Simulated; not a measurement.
# C3H8BF2N: a spread of methods and bases

How do the results and run time of C3H8BF2N respond when the settings are drawn wide?

The runs use an electronic-structure code, Gaussian basis; the settings change from run to run.

### 1 The relaxed structure

An earlier PBE0-D4 in a triple-zeta def2 set relaxation fixed the geometry.

SMILES `CC(C)NB(F)F`, 15 atoms, charge 0, spin multiplicity 1.

Atoms are counted from 1 here; the program's logs count them from 0.

Bond lengths: C1–C2 1.521 Å, C1–H8 1.095 Å, C1–H9 1.091 Å, C1–H10 1.092 Å, C2–C3 1.521 Å, C2–N4 1.453 Å, C2–H11 1.093 Å, C3–H12 1.091 Å, C3–H13 1.092 Å, C3–H14 1.095 Å, N4–B5 1.390 Å, N4–H15 1.008 Å, B5–F6 1.333 Å, B5–F7 1.332 Å. Angles: C2–C1–H8 110.6°, C2–C1–H9 110.9°, C2–C1–H10 110.9°, H8–C1–H9 108.1°, H8–C1–H10 107.7°, H9–C1–H10 108.5°, C1–C2–C3 111.6°, C1–C2–N4 110.8°, C1–C2–H11 108.6°, C3–C2–N4 110.8°, C3–C2–H11 108.6°, N4–C2–H11 106.2°, C2–C3–H12 110.9°, C2–C3–H13 110.9°, C2–C3–H14 110.6°, H12–C3–H13 108.5°, H12–C3–H14 108.1°, H13–C3–H14 107.7° and more.

### 2 revPBE0/aug-pcseg-2

This run has multiplicity 3, D3(BJ) with three-body dispersion.

Input file in.yaml:

```yaml
crystal:
  periodic: [false, false, false]
  atoms:
    - {symbol: C, position_ang: [-0.575051, -1.538081, 0.177748]}
    - {symbol: C, position_ang: [0.203847, -0.233364, 0.239581]}
    - {symbol: C, position_ang: [1.530398, -0.337926, -0.496806]}
    - {symbol: N, position_ang: [-0.590012, 0.867021, -0.279308]}
    - {symbol: B, position_ang: [-1.001592, 1.996895, 0.417968]}
    - {symbol: F, position_ang: [-1.730645, 2.941722, -0.175386]}
    - {symbol: F, position_ang: [-0.688256, 2.183630, 1.699362]}
    - {symbol: H, position_ang: [-0.813614, -1.795582, -0.859169]}
    - {symbol: H, position_ang: [-1.512002, -1.458276, 0.731746]}
    - {symbol: H, position_ang: [0.007587, -2.360589, 0.598658]}
    - {symbol: H, position_ang: [0.405264, 0.002624, 1.288005]}
    - {symbol: H, position_ang: [2.090933, 0.595577, -0.422413]}
    - {symbol: H, position_ang: [2.142643, -1.143589, -0.085402]}
    - {symbol: H, position_ang: [1.366278, -0.552701, -1.557608]}
    - {symbol: H, position_ang: [-0.857579, 0.781738, -1.247677]}
basis:
  gaussian: {orbitals: aug-pcseg-2}
magnetization: {spin_polarized: true, initial_magnetization: 2}
hamiltonian: {xc: {name: revPBE0}, dispersion: d3bjatm}
output: {forces: true}
```

The run is started by

```console
> dft run in.yaml --threads 4 --pin off --events-out ev --progress --plain --max-ram 11315MiB
```

What it wrote (excerpt; [...] marks lines left out):

```text
Functional definition: revPBE0
  name "revPBE0"
  cite "Zhang & Yang, Phys. Rev. Lett. 80, 890 (1998) doi:10.1103/PhysRevLett.80.890"
  cite "Adamo & Barone, J. Chem. Phys. 110, 6158 (1999) doi:10.1063/1.478522"
  cite "Perdew, Burke & Ernzerhof, Phys. Rev. Lett. 77, 3865 (1996) doi:10.1103/PhysRevLett.77.3865"
[...]
1874 factors; their error is unknown
[...]
mean field -10839.38594776 eV, -398.3400863806 hartree, gradient 1.4e-6 eV, S^2 2.004769; 9 other end points of the search recorded, 0 dependent functions left out
[...]
reference -10839.38601793 eV, -398.3400889592 hartree; 29, 27 occupied and 477, 479 virtual orbitals, 1874 factors
Total energy: -10840.04453888 eV, -398.3642891577 hartree
Atom 0 at    -0.575051    -1.538081     0.177748 Å, force    -0.896129    -0.566252    -0.608473 eV/Å
Atom 1 at     0.203847    -0.233364     0.239581 Å, force    -0.030405     0.685417     1.194388 eV/Å
Atom 2 at     1.530398    -0.337926    -0.496806 Å, force     0.547036     0.258571    -1.072916 eV/Å
Atom 3 at    -0.590012     0.867021    -0.279308 Å, force     1.909431    -3.362572    -0.012924 eV/Å
Atom 4 at    -1.001592     1.996895     0.417968 Å, force    -1.699390     4.401382     2.449424 eV/Å
Atom 5 at    -1.730645     2.941722    -0.175386 Å, force     0.696251    -1.110892     0.198792 eV/Å
Atom 6 at    -0.688256     2.183630     1.699362 Å, force     0.007102    -0.408024    -0.694376 eV/Å
Atom 7 at    -0.813614    -1.795582    -0.859169 Å, force    -0.005415     0.061888     0.110994 eV/Å
Atom 8 at    -1.512002    -1.458276     0.731746 Å, force     0.014998     0.047325    -0.001664 eV/Å
Atom 9 at     0.007587    -2.360589     0.598658 Å, force     0.298717     0.248786     0.107653 eV/Å
Atom 10 at     0.405264     0.002624     1.288005 Å, force    -0.060651     0.024210    -0.162686 eV/Å
Atom 11 at     2.090933     0.595577    -0.422413 Å, force    -0.043406     0.013149     0.017322 eV/Å
Atom 12 at     2.142643    -1.143589    -0.085402 Å, force    -0.272292    -0.075521     0.291117 eV/Å
Atom 13 at     1.366278    -0.552701    -1.557608 Å, force     0.000803     0.066154     0.108980 eV/Å
Atom 14 at    -0.857579     0.781738    -1.247677 Å, force    -0.466651    -0.283622    -1.925632 eV/Å
Dipole moment:     0.573834    -0.577717     0.749819 e Å
```

Wall time 95 s (4 threads of Intel Xeon Platinum 8488C, shared host); peak memory 4 GiB.

Largest force 5.316 eV/Å, dipole 5.32 D, ⟨S²⟩ 2.005.

### 3 wB97/6-31G

This run has multiplicity 3.

Changes to in.yaml since step 2:

```diff
@@ -19,5 +19,5 @@
 basis:
-  gaussian: {orbitals: aug-pcseg-2}
+  gaussian: {orbitals: 6-31G}
 magnetization: {spin_polarized: true, initial_magnetization: 2}
-hamiltonian: {xc: {name: revPBE0}, dispersion: d3bjatm}
+hamiltonian: {xc: {name: wB97}}
 output: {forces: true}
```

The command is unchanged.

What it wrote (excerpt; [...] marks lines left out):

```text
Functional definition: wB97
  name "wB97"
  cite "Chai & Head-Gordon, J. Chem. Phys. 128, 084106 (2008) doi:10.1063/1.2834918"
  cite "Becke, J. Chem. Phys. 107, 8554 (1997) doi:10.1063/1.475007"
[...]
  # The coefficients of nought are those of the uniform gas.
[...]
      + integral(e_c_pw_opposite_spin*poly(b97_u_opposite, 1, cos1, cos2, cos3, cos4))
1045 factors; integrals over basis functions are off by at most 1.7e-4 eV
450 factors; integrals over basis functions are off by at most 1.2e-5 eV
[...]
mean field -10833.77533528 eV, -398.1339001749 hartree, gradient 1.8e-5 eV, S^2 2.006622; 2 other end points of the search recorded, 0 dependent functions left out
[...]
reference -10833.77532898 eV, -398.1338999433 hartree; 29, 27 occupied and 50, 52 virtual orbitals, 1045 factors
Total energy: -10833.77532898 eV, -398.1338999433 hartree
[...]
Atom 5 at    -1.730645     2.941722    -0.175386 Å, force    -2.573106     2.926091    -2.803517 eV/Å
Atom 6 at    -0.688256     2.183630     1.699362 Å, force     1.557258    -0.052158     4.675392 eV/Å
Atom 7 at    -0.813614    -1.795582    -0.859169 Å, force    -0.012739    -0.083818    -0.120827 eV/Å
Atom 8 at    -1.512002    -1.458276     0.731746 Å, force    -0.094259    -0.006205     0.096311 eV/Å
Atom 9 at     0.007587    -2.360589     0.598658 Å, force     0.132920     0.063836     0.083699 eV/Å
Atom 10 at     0.405264     0.002624     1.288005 Å, force    -0.085969     0.186163     0.054272 eV/Å
Atom 11 at     2.090933     0.595577    -0.422413 Å, force     0.084626     0.097935     0.038198 eV/Å
Atom 12 at     2.142643    -1.143589    -0.085402 Å, force    -0.068292    -0.049826     0.148394 eV/Å
Atom 13 at     1.366278    -0.552701    -1.557608 Å, force     0.017506    -0.067096    -0.130125 eV/Å
Atom 14 at    -0.857579     0.781738    -1.247677 Å, force    -0.189139    -0.041606    -0.653093 eV/Å
Dipole moment:     0.607326    -1.468902    -0.689477 e Å
```

Wall time 6.5 s (4 threads of Intel Xeon Platinum 8488C, shared host).

Largest force 8.111 eV/Å, dipole 8.32 D, ⟨S²⟩ 2.007.

### 4 MP2/aug-cc-pVDZ

Options: atoms shaken by 0.08 Å, finite nuclei, a point charge of 1.00 e beside it.

Input file in.yaml:

```yaml
crystal:
  periodic: [false, false, false]
  atoms:
    - {symbol: C, position_ang: [-0.542217, -1.650047, 0.194123]}
    - {symbol: C, position_ang: [0.266884, -0.150234, 0.436683]}
    - {symbol: C, position_ang: [1.471835, -0.437742, -0.554828]}
    - {symbol: N, position_ang: [-0.505975, 0.912204, -0.250673]}
    - {symbol: B, position_ang: [-0.917057, 1.904160, 0.432937]}
    - {symbol: F, position_ang: [-1.783382, 2.870898, -0.148926]}
    - {symbol: F, position_ang: [-0.812306, 2.179611, 1.787676]}
    - {symbol: H, position_ang: [-0.840223, -1.520885, -0.813729]}
    - {symbol: H, position_ang: [-1.510809, -1.431888, 0.793135]}
    - {symbol: H, position_ang: [-0.070410, -2.382701, 0.594256]}
    - {symbol: H, position_ang: [0.445370, 0.045892, 1.187109]}
    - {symbol: H, position_ang: [2.172299, 0.651109, -0.433636]}
    - {symbol: H, position_ang: [2.231778, -1.051722, -0.127399]}
    - {symbol: H, position_ang: [1.555886, -0.620971, -1.559372]}
    - {symbol: H, position_ang: [-0.955047, 0.879086, -1.386175]}
basis:
  gaussian: {orbitals: aug-cc-pVDZ, nuclear_model: gaussian, point_charges: [{charge: 1.00, position_ang: [5.079, 0.162, 0.411]}]}
hamiltonian: {xc: {name: HF}}
correlation: {method: mp2}
output: {forces: true}
```

The command is unchanged.

What it wrote (excerpt; [...] marks lines left out):

```text
Functional definition: HF
  name "HF"
  cite "Fock, Z. Phys. 61, 126 (1930) doi:10.1007/BF01340294"
  parent pbe
[...]
2262 factors; integrals over basis functions are off by at most 7.7e-4 eV
[...]
mean field -10782.14083608 eV, -396.2363673284 hartree, gradient 4.2e-6 eV, S^2 0.000000; 0 other end points of the search recorded, 0 dependent functions left out
7 core orbitals not correlated: weight in the atoms' cores, before any rotation towards them, 1.000 or more for the frozen orbitals, at most 0.000 for the correlated occupied ones
reference -10782.14083608 eV, -396.2363673284 hartree; 21, 21 occupied and 205, 205 virtual orbitals, 2262 factors
second order -30.54775513 eV of doubles, -0.00000000 eV of singles
[...]
Total energy: -10812.68859121 eV, -397.3589766234 hartree
Atom 0 at    -0.542217    -1.650047     0.194123 Å, force    -4.784268     9.795221     1.176014 eV/Å
[...]
Atom 5 at    -1.783382     2.870898    -0.148926 Å, force     1.043374    -0.872895     0.062201 eV/Å
Atom 6 at    -0.812306     2.179611     1.787676 Å, force     0.864223    -0.818134    -0.600247 eV/Å
Atom 7 at    -0.840223    -1.520885    -0.813729 Å, force     0.039163    -0.921357    -1.523985 eV/Å
Atom 8 at    -1.510809    -1.431888     0.793135 Å, force     1.143173    -0.802817    -0.730871 eV/Å
Atom 9 at    -0.070410    -2.382701     0.594256 Å, force     3.667813    -5.712632     2.181598 eV/Å
Atom 10 at     0.445370     0.045892     1.187109 Å, force     6.211089     6.554452    25.074639 eV/Å
Atom 11 at     2.172299     0.651109    -0.433636 Å, force    -1.614813    -2.213534    -0.661604 eV/Å
Atom 12 at     2.231778    -1.051722    -0.127399 Å, force     0.559715    -1.674552     0.982069 eV/Å
Atom 13 at     1.555886    -0.620971    -1.559372 Å, force    -1.395557    -0.482573    -3.173674 eV/Å
Atom 14 at    -0.955047     0.879086    -1.386175 Å, force     2.128282    -0.338208     4.661473 eV/Å
Dipole moment:    -0.131503    -0.770247    -0.383441 e Å
```

It took 10 s on 4 threads of Intel Xeon Platinum 8488C, shared host; peak memory 0.95 GiB.

Largest force 32.868 eV/Å, dipole 4.18 D.

### 5 BHLYP/def2-TZVP

Input file in.yaml:

```yaml
crystal:
  periodic: [false, false, false]
  atoms:
    - {symbol: C, position_ang: [-0.575051, -1.538081, 0.177748]}
    - {symbol: C, position_ang: [0.203847, -0.233364, 0.239581]}
    - {symbol: C, position_ang: [1.530398, -0.337926, -0.496806]}
    - {symbol: N, position_ang: [-0.590012, 0.867021, -0.279308]}
    - {symbol: B, position_ang: [-1.001592, 1.996895, 0.417968]}
    - {symbol: F, position_ang: [-1.730645, 2.941722, -0.175386]}
    - {symbol: F, position_ang: [-0.688256, 2.183630, 1.699362]}
    - {symbol: H, position_ang: [-0.813614, -1.795582, -0.859169]}
    - {symbol: H, position_ang: [-1.512002, -1.458276, 0.731746]}
    - {symbol: H, position_ang: [0.007587, -2.360589, 0.598658]}
    - {symbol: H, position_ang: [0.405264, 0.002624, 1.288005]}
    - {symbol: H, position_ang: [2.090933, 0.595577, -0.422413]}
    - {symbol: H, position_ang: [2.142643, -1.143589, -0.085402]}
    - {symbol: H, position_ang: [1.366278, -0.552701, -1.557608]}
    - {symbol: H, position_ang: [-0.857579, 0.781738, -1.247677]}
basis:
  gaussian: {orbitals: def2-TZVP}
hamiltonian: {xc: {name: BHLYP}}
```

Launched as before.

What it wrote:

```text
Functional definition: BHLYP
  name "BHLYP"
  cite "Becke, J. Chem. Phys. 98, 1372 (1993) doi:10.1063/1.464304"
  cite "Becke, Phys. Rev. A 38, 3098 (1988) doi:10.1103/PhysRevA.38.3098"
  cite "Lee, Yang & Parr, Phys. Rev. B 37, 785 (1988) doi:10.1103/PhysRevB.37.785"
  parameter a = 0.5
  exchange = (1 - a)*b88_x + a*exact_x
  correlation = lyp_c
1743 factors; their error is unknown
mean field evaluation 1: about -10836.8315 eV, gradient 6.8e1 eV
mean field evaluation 2: about -10837.9827 eV, gradient 6.4e1 eV
mean field evaluation 4: about -10845.7930 eV, gradient 2.4e0 eV
mean field evaluation 8: about -10845.8059 eV, gradient 3.3e-2 eV
mean field evaluation 16: about -10845.8631 eV, gradient 1.8e-4 eV
mean field -10845.86308073 eV, -398.5781166268 hartree, gradient 3.0e-5 eV, S^2 0.000000; 0 other end points of the search recorded, 0 dependent functions left out
reference -10845.86328384 eV, -398.5781240909 hartree; 28, 28 occupied and 237, 237 virtual orbitals, 1743 factors
Total energy: -10845.86328384 eV, -398.5781240909 hartree
```

Run time: 2.3 s. Hardware: 4 threads of Intel Xeon Platinum 8488C, shared host.

[end of part 1 of 2]
